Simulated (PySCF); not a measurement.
**BH3O3 (boric acid) at 6 levels**

Aim: a comparison of 6 runs (B3LYP/def2-SVPD, PBE/def2-SVPD, PBE0/def2-SVPD, SVWN5/def2-SVPD, wB97X/def2-SVPD, CCSD(T)/def2-SVPD) of BH3O3 (boric acid). 

Program for the calculation: PySCF 2.14.0.

2 further runs of the same task are left out: 2 set aside as unsound or not needed. Runs told in other sessions of the task aren't counted.

## Step 1: Starting point

The species is BH3O3 (7 atoms), meant as a singlet with charge 0. As SMILES, `OB(O)O`. The shape is that of a PBE0-D4/def2-TZVP optimisation. This is a higher conformer, about 20 kJ/mol above the lowest found by a separate search.

Bond lengths: O1–B2 1.367 Å, B2–O3 1.360 Å, B2–O4 1.376 Å, O1–H5 0.957 Å, O3–H6 0.959 Å, O4–H7 0.957 Å. Angles: O1–B2–O3 116.5°, O1–B2–O4 125.2°, O3–B2–O4 118.3°, B2–O1–H5 115.3°, B2–O3–H6 111.6°, B2–O4–H7 115.8°.

## Step 2: A single-point energy at B3LYP/def2-SVPD (run 1)

File mol.xyz:

```xyz
7
BH3O3
O     -1.109700     0.802600     0.321900
B     -0.012200    -0.006800     0.228700
O      0.501200    -0.469300     1.400100
O      0.600700    -0.381300    -0.945400
H     -1.457400     1.118600    -0.511500
H      1.266800    -1.028200     1.254500
H      0.210500    -0.035700    -1.748300
```

File run.py:

```python
from pyscf import gto, dft

mol = gto.M(
    atom='mol.xyz',
    basis='def2-svpd',
    verbose=4,
    max_memory=1860,
)

mf = dft.RKS(mol, xc='b3lyp')
mf.conv_tol = 1e-10
mf.grids.level = 5
mf.kernel()
if not mf.converged:
    mf = mf.newton().run(mf.mo_coeff, mf.mo_occ)

e_final = mf.e_tot
print(f'total energy: {e_final:.8f} hartree')
```

On the command line:

```console
$ OMP_NUM_THREADS=1 python run.py
```

What it wrote:

```text
PySCF version 2.14.0

[INPUT] num. atoms = 7
[INPUT] num. electrons = 32
[INPUT] charge = 0
[INPUT] spin (= nelec alpha-beta = 2S) = 0
[INPUT] symmetry False subgroup None
[INPUT] Mole.unit = angstrom
[INPUT] Symbol           X                Y                Z      unit          X                Y                Z       unit  Magmom
[INPUT]  1 O     -1.109700000000   0.802600000000   0.321900000000 AA   -2.097029080430   1.516694187576   0.608302839497 Bohr   0.0
[INPUT]  2 B     -0.012200000000  -0.006800000000   0.228700000000 AA   -0.023054658720  -0.012850137647   0.432180364688 Bohr   0.0
[INPUT]  3 O      0.501200000000  -0.469300000000   1.400100000000 AA    0.947130733632  -0.886848470258   2.645805547004 Bohr   0.0
[INPUT]  4 O      0.600700000000  -0.381300000000  -0.945400000000 AA    1.135158483026  -0.720552571297  -1.786547078164 Bohr   0.0
[INPUT]  5 H     -1.457400000000   1.118600000000  -0.511500000000 AA   -2.754086853941   2.113847642938  -0.966594912715 Bohr   0.0
[INPUT]  6 H      1.266800000000  -1.028200000000   1.254500000000 AA    2.393905054599  -1.943016401278   2.370661423267 Bohr   0.0
[INPUT]  7 H      0.210500000000  -0.035700000000  -1.748300000000 AA    0.397787349221  -0.067463222647  -3.303808183577 Bohr   0.0

nuclear repulsion = 116.229634529372
number of shells = 47
number of NR pGTOs = 159
number of NR cGTOs = 113
basis = def2-svpd
ecp = {}

******** <class 'pyscf.dft.rks.RKS'> ********
method = RKS
initial guess = minao
damping factor = 0
level_shift factor = 0
DIIS = <class 'pyscf.scf.diis.CDIIS'>
diis_start_cycle = 1
diis_space = 8
diis_damp = 0
SCF conv_tol = 1e-10
SCF conv_tol_grad = None
SCF max_cycles = 50
direct_scf = True
direct_scf_tol = 1e-13
XC library pyscf.dft.libxc version 7.0.0
    S. Lehtola, C. Steigemann, M. J.T. Oliveira, and M. A.L. Marques.,  SoftwareX 7, 1–5 (2018)
XC functionals = b3lyp
    P. J. Stephens, F. J. Devlin, C. F. Chabalowski, and M. J. Frisch.,  J. Phys. Chem. 98, 11623 (1994)
radial grids:
    Treutler-Ahlrichs [JCP 102, 346 (1995); DOI:10.1063/1.469408] (M4) radial grids

becke partition: Becke, JCP 88, 2547 (1988); DOI:10.1063/1.454033
pruning grids: <function nwchem_prune>
grids dens level: 5
symmetrized grids: False
atomic radii adjust function: <function treutler_atomic_radii_adjust>
small_rho_cutoff = 0
Set gradient conv threshold to 1e-05
Initial guess from minao.
tot grids = 242712
init E= -252.722238643856
  HOMO = -0.445176637320815  LUMO = -0.0497610460365938  gap/eV = 10.75981
cycle= 1 E= -252.121533325998  delta_E= 0.601  |g|= 1.06  |ddm|= 3.27
  HOMO = -0.175806850408661  LUMO = -0.0180078512674573  gap/eV = 4.29393
cycle= 2 E= -251.817398206242  delta_E= 0.304  |g|= 1.65  |ddm|= 2.26
  HOMO = -0.343169287374485  LUMO = -0.0317677405860182  gap/eV = 8.47367
cycle= 3 E= -252.329967870138  delta_E= -0.513  |g|= 0.0575  |ddm|=  1.4
  HOMO = -0.330003955080426  LUMO = -0.0291676221009829  gap/eV = 8.18617
cycle= 4 E= -252.330107748145  delta_E= -0.00014  |g|= 0.0529  |ddm|= 0.0825
  HOMO = -0.332732547733074  LUMO = -0.0286406968646449  gap/eV = 8.27476
cycle= 5 E= -252.330604387313  delta_E= -0.000497  |g|= 0.00674  |ddm|= 0.0409
  HOMO = -0.332755270537964  LUMO = -0.0289299705295387  gap/eV = 8.26751
cycle= 6 E= -252.330612529704  delta_E= -8.14e-06  |g|= 0.000997  |ddm|= 0.00577
  HOMO = -0.332842156730216  LUMO = -0.0289344198142323  gap/eV = 8.26975
cycle= 7 E= -252.330612612689  delta_E= -8.3e-08  |g|= 0.000789  |ddm|= 0.00142
  HOMO = -0.332891444570924  LUMO = -0.028929274846512  gap/eV = 8.27123
cycle= 8 E= -252.330612724802  delta_E= -1.12e-07  |g|= 7.75e-05  |ddm|= 0.000599
  HOMO = -0.332884820096903  LUMO = -0.0289306135390857  gap/eV = 8.27102
cycle= 9 E= -252.33061272594  delta_E= -1.14e-09  |g|= 1.78e-05  |ddm|= 9.46e-05
  HOMO = -0.332886444221765  LUMO = -0.0289311962937009  gap/eV = 8.27104
cycle= 10 E= -252.330612726013  delta_E= -7.3e-11  |g|= 3.15e-06  |ddm|= 2.8e-05
  HOMO = -0.33288574158763  LUMO = -0.0289310535950125  gap/eV = 8.27103
Extra cycle  E= -252.330612726013  delta_E= 5.68e-14  |g|= 2.4e-06  |ddm|= 6.99e-06
converged SCF energy = -252.330612726013
total energy: -252.33061273 hartree
```

Run time: 15 s. Hardware: 1 thread of Intel Xeon 6975P-C (Granite Rapids), shared host; peak memory 0.59 GiB.

## Step 3: The energy at PBE/def2-SVPD (run 2)

File input.py:

```python
from pyscf import gto, dft

molecule = gto.Mole()
molecule.atom = '''
O     -2.097029     1.516694     0.608303
B     -0.023055    -0.012850     0.432180
O      0.947131    -0.886848     2.645806
O      1.135158    -0.720553    -1.786547
H     -2.754087     2.113848    -0.966595
H      2.393905    -1.943016     2.370661
H      0.397787    -0.067463    -3.303808
'''
molecule.max_memory = 1860
molecule.basis = 'def2-svpd'
molecule.verbose = 3
molecule.spin = 0
molecule.unit = 'bohr'
molecule.build()

ks = dft.RKS(molecule, xc='pbe')
ks.grids.level = 5
ks.conv_tol = 1e-10
ks.kernel()
if not ks.converged:
    ks = ks.newton().run(ks.mo_coeff, ks.mo_occ)

etot = ks.e_tot
print(f'total energy: {etot:.8f} hartree')
```

On the command line:

```console
$ OMP_NUM_THREADS=1 python input.py
```

What it wrote:

```text
converged SCF energy = -252.047223699142
total energy: -252.04722370 hartree
```

It took 12 s on 1 thread of Intel Xeon 6975P-C (Granite Rapids), shared host; peak memory 0.59 GiB.

## Step 4: The energy at PBE0/def2-SVPD (run 3)

File run.py:

```python
# OB(O)O
from pyscf import gto, dft

mol = gto.Mole()
mol.atom = [
    ('O', (-1.109700, 0.802600, 0.321900)),
    ('B', (-0.012200, -0.006800, 0.228700)),
    ('O', (0.501200, -0.469300, 1.400100)),
    ('O', (0.600700, -0.381300, -0.945400)),
    ('H', (-1.457400, 1.118600, -0.511500)),
    ('H', (1.266800, -1.028200, 1.254500)),
    ('H', (0.210500, -0.035700, -1.748300)),
]
mol.basis = 'def2-svpd'
mol.verbose = 4
mol.max_memory = 1860
mol.build()

calc0 = dft.RKS(mol)
calc0.xc = 'pbe0'
calc0.conv_tol = 1e-10
calc0.grids.level = 5
calc0.kernel()
if not calc0.converged:
    calc0 = calc0.newton().run(calc0.mo_coeff, calc0.mo_occ)

e_tot = calc0.e_tot
print(f'total energy: {e_tot:.8f} hartree')
```

On the command line:

```console
$ OMP_NUM_THREADS=1 python run.py
```

What it wrote:

```text
PySCF version 2.14.0

[INPUT] num. atoms = 7
[INPUT] num. electrons = 32
[INPUT] charge = 0
[INPUT] spin (= nelec alpha-beta = 2S) = 0
[INPUT] symmetry False subgroup None
[INPUT] Mole.unit = angstrom
[INPUT] Symbol           X                Y                Z      unit          X                Y                Z       unit  Magmom
[INPUT]  1 O     -1.109700000000   0.802600000000   0.321900000000 AA   -2.097029080430   1.516694187576   0.608302839497 Bohr   0.0
[INPUT]  2 B     -0.012200000000  -0.006800000000   0.228700000000 AA   -0.023054658720  -0.012850137647   0.432180364688 Bohr   0.0
[INPUT]  3 O      0.501200000000  -0.469300000000   1.400100000000 AA    0.947130733632  -0.886848470258   2.645805547004 Bohr   0.0
[INPUT]  4 O      0.600700000000  -0.381300000000  -0.945400000000 AA    1.135158483026  -0.720552571297  -1.786547078164 Bohr   0.0
[INPUT]  5 H     -1.457400000000   1.118600000000  -0.511500000000 AA   -2.754086853941   2.113847642938  -0.966594912715 Bohr   0.0
[INPUT]  6 H      1.266800000000  -1.028200000000   1.254500000000 AA    2.393905054599  -1.943016401278   2.370661423267 Bohr   0.0
[INPUT]  7 H      0.210500000000  -0.035700000000  -1.748300000000 AA    0.397787349221  -0.067463222647  -3.303808183577 Bohr   0.0

nuclear repulsion = 116.229634529372
number of shells = 47
number of NR pGTOs = 159
number of NR cGTOs = 113
basis = def2-svpd
ecp = {}

******** <class 'pyscf.dft.rks.RKS'> ********
method = RKS
initial guess = minao
damping factor = 0
level_shift factor = 0
DIIS = <class 'pyscf.scf.diis.CDIIS'>
diis_start_cycle = 1
diis_space = 8
diis_damp = 0
SCF conv_tol = 1e-10
SCF conv_tol_grad = None
SCF max_cycles = 50
direct_scf = True
direct_scf_tol = 1e-13
XC library pyscf.dft.libxc version 7.0.0
    S. Lehtola, C. Steigemann, M. J.T. Oliveira, and M. A.L. Marques.,  SoftwareX 7, 1–5 (2018)
XC functionals = pbe0
radial grids:
    Treutler-Ahlrichs [JCP 102, 346 (1995); DOI:10.1063/1.469408] (M4) radial grids

becke partition: Becke, JCP 88, 2547 (1988); DOI:10.1063/1.454033
pruning grids: <function nwchem_prune>
grids dens level: 5
symmetrized grids: False
atomic radii adjust function: <function treutler_atomic_radii_adjust>
small_rho_cutoff = 0
Set gradient conv threshold to 1e-05
[... 1 set-up line as earlier in the session ...]
tot grids = 242712
init E= -252.448913874712
  HOMO = -0.447203893887042  LUMO = -0.042096573778589  gap/eV = 11.02353
cycle= 1 E= -251.876369042533  delta_E= 0.573  |g|= 0.963  |ddm|= 3.24
  HOMO = -0.201140217125582  LUMO = -0.00853158218937278  gap/eV = 5.24115
cycle= 2 E= -251.706955781797  delta_E= 0.169  |g|= 1.36  |ddm|= 1.94
  HOMO = -0.350775197267534  LUMO = -0.0189247875026402  gap/eV = 9.03011
cycle= 3 E= -252.05043284553  delta_E= -0.343  |g|= 0.0494  |ddm|= 1.14
  HOMO = -0.341499735413038  LUMO = -0.0167180925597412  gap/eV = 8.83776
cycle= 4 E= -252.050648337282  delta_E= -0.000215  |g|= 0.0369  |ddm|= 0.0646
  HOMO = -0.343350003424133  LUMO = -0.0162963235587332  gap/eV = 8.89958
cycle= 5 E= -252.050888400691  delta_E= -0.00024  |g|= 0.00665  |ddm|= 0.0308
  HOMO = -0.343036832214378  LUMO = -0.0164993848353499  gap/eV = 8.88554
cycle= 6 E= -252.050896497136  delta_E= -8.1e-06  |g|= 0.000915  |ddm|= 0.00591
  HOMO = -0.343166662951351  LUMO = -0.0165116030299437  gap/eV = 8.88874
cycle= 7 E= -252.050896636213  delta_E= -1.39e-07  |g|= 0.000482  |ddm|= 0.00142
  HOMO = -0.343192129023201  LUMO = -0.0165040757401673  gap/eV = 8.88963
cycle= 8 E= -252.050896675968  delta_E= -3.98e-08  |g|= 0.00016  |ddm|= 0.000473
  HOMO = -0.343179445757143  LUMO = -0.0165040538597161  gap/eV = 8.88929
cycle= 9 E= -252.050896680811  delta_E= -4.84e-09  |g|= 1.47e-05  |ddm|= 0.000148
  HOMO = -0.34318030365935  LUMO = -0.0165047915699414  gap/eV = 8.88929
cycle= 10 E= -252.050896680857  delta_E= -4.63e-11  |g|= 2.13e-06  |ddm|= 2.22e-05
  HOMO = -0.343179807565365  LUMO = -0.016504688277613  gap/eV = 8.88928
Extra cycle  E= -252.050896680858  delta_E= -1.36e-12  |g|= 1.23e-06  |ddm|= 4.04e-06
converged SCF energy = -252.050896680858
total energy: -252.05089668 hartree
```

Run time: 13 s. Hardware: 1 thread of Intel Xeon 6975P-C (Granite Rapids), shared host; peak memory 0.59 GiB.

Runs 4 to 5 aren't shown in full; the table further down has their settings and results.

## Step 5: A single-point energy at CCSD(T)/def2-SVPD (run 6)

mol.xyz, as its differences from that of step 2:

```diff
@@ -1,3 +1,3 @@
 7
-BH3O3
+
 O     -1.109700     0.802600     0.321900
```

File calc.py:

```python
# OB(O)O
from pyscf import gto, cc

mol = gto.M(
    atom='mol.xyz',
    max_memory=1860,
    spin=0,
    verbose=4,
    basis='def2-svpd',
    charge=0,
)

mf = mol.RHF()
mf.conv_tol = 1e-10
mf.kernel()
if not mf.converged:
    mf = mf.newton().run(mf.mo_coeff, mf.mo_occ)

mycc = cc.CCSD(mf, frozen=4)
mycc.kernel()
e_t = mycc.ccsd_t()
e_tot = mycc.e_tot + e_t
print(f'total energy: {e_tot:.8f} hartree')
```

On the command line:

```console
$ OMP_NUM_THREADS=1 python calc.py
```

What it wrote:

```text
PySCF version 2.14.0

[... 61 lines left out ...]
converged SCF energy = -251.016998086006
[... 12 lines left out ...]
Init t2, MP2 energy = -251.687159539234  E_corr(MP2) -0.670161453227175
[... 12 lines left out ...]
CCSD converged
[... 2 lines left out ...]
total energy: -251.72135434 hartree
```

Run time: 42 s. Hardware: 1 thread of Intel Xeon 6975P-C (Granite Rapids), shared host; peak memory 1.4 GiB.

## Step 6: The series

```csv
run,level,integration grid,frozen core orbitals,energy (Eh),dipole moment (D) of the reference,HOMO energy (eV),LUMO energy (eV),wall time
1,B3LYP/def2-SVPD,5,–,-252.330613,2.97,-9.06,-0.79,15 s
2,PBE/def2-SVPD,5,–,-252.047224,2.87,-7.61,-1.16,12 s
3,PBE0/def2-SVPD,5,–,-252.050897,2.98,-9.34,-0.45,13 s
4,SVWN5/def2-SVPD,5,–,-250.442933,2.96,-7.80,-1.22,7.5 s
5,wB97X/def2-SVPD,5,–,-252.260289,3.03,-11.89,1.34,22 s
6,CCSD(T)/def2-SVPD,–,4,-251.721354,3.21,-13.77,1.32,42 s
```

## Step 7: What came out

| quantity | value |
| --- | --- |
| run 6: total energy | -251.72135 Eh |
| run 6: dipole moment (Hartree–Fock density) | 3.21 D |
| run 6: HOMO energy (Hartree–Fock orbitals) | -13.77 eV |
| run 6: LUMO energy (Hartree–Fock orbitals) | 1.32 eV |
| run 6: HOMO–LUMO gap (Hartree–Fock orbitals) | 15.09 eV |
| run 6: correlation energy (4 core orbitals frozen) | -704.4 mEh |
| run 6: (T) correction | -18.54 mEh |
| run 6: T1 diagnostic | 0.014 |

What this shows: Over runs 1, 2, 3, 4, 5 the dipole moment (its size) runs from 2.87 D (PBE/def2-SVPD) to 3.03 D (wB97X/def2-SVPD). Over runs 1, 2, 3, 4, 5 the HOMO–LUMO gap runs from 6.45 eV (PBE/def2-SVPD) to 13.23 eV (wB97X/def2-SVPD). Totals of different functionals can't be ranked against each other. All runs together took 1.9 min, the longest 42 s.
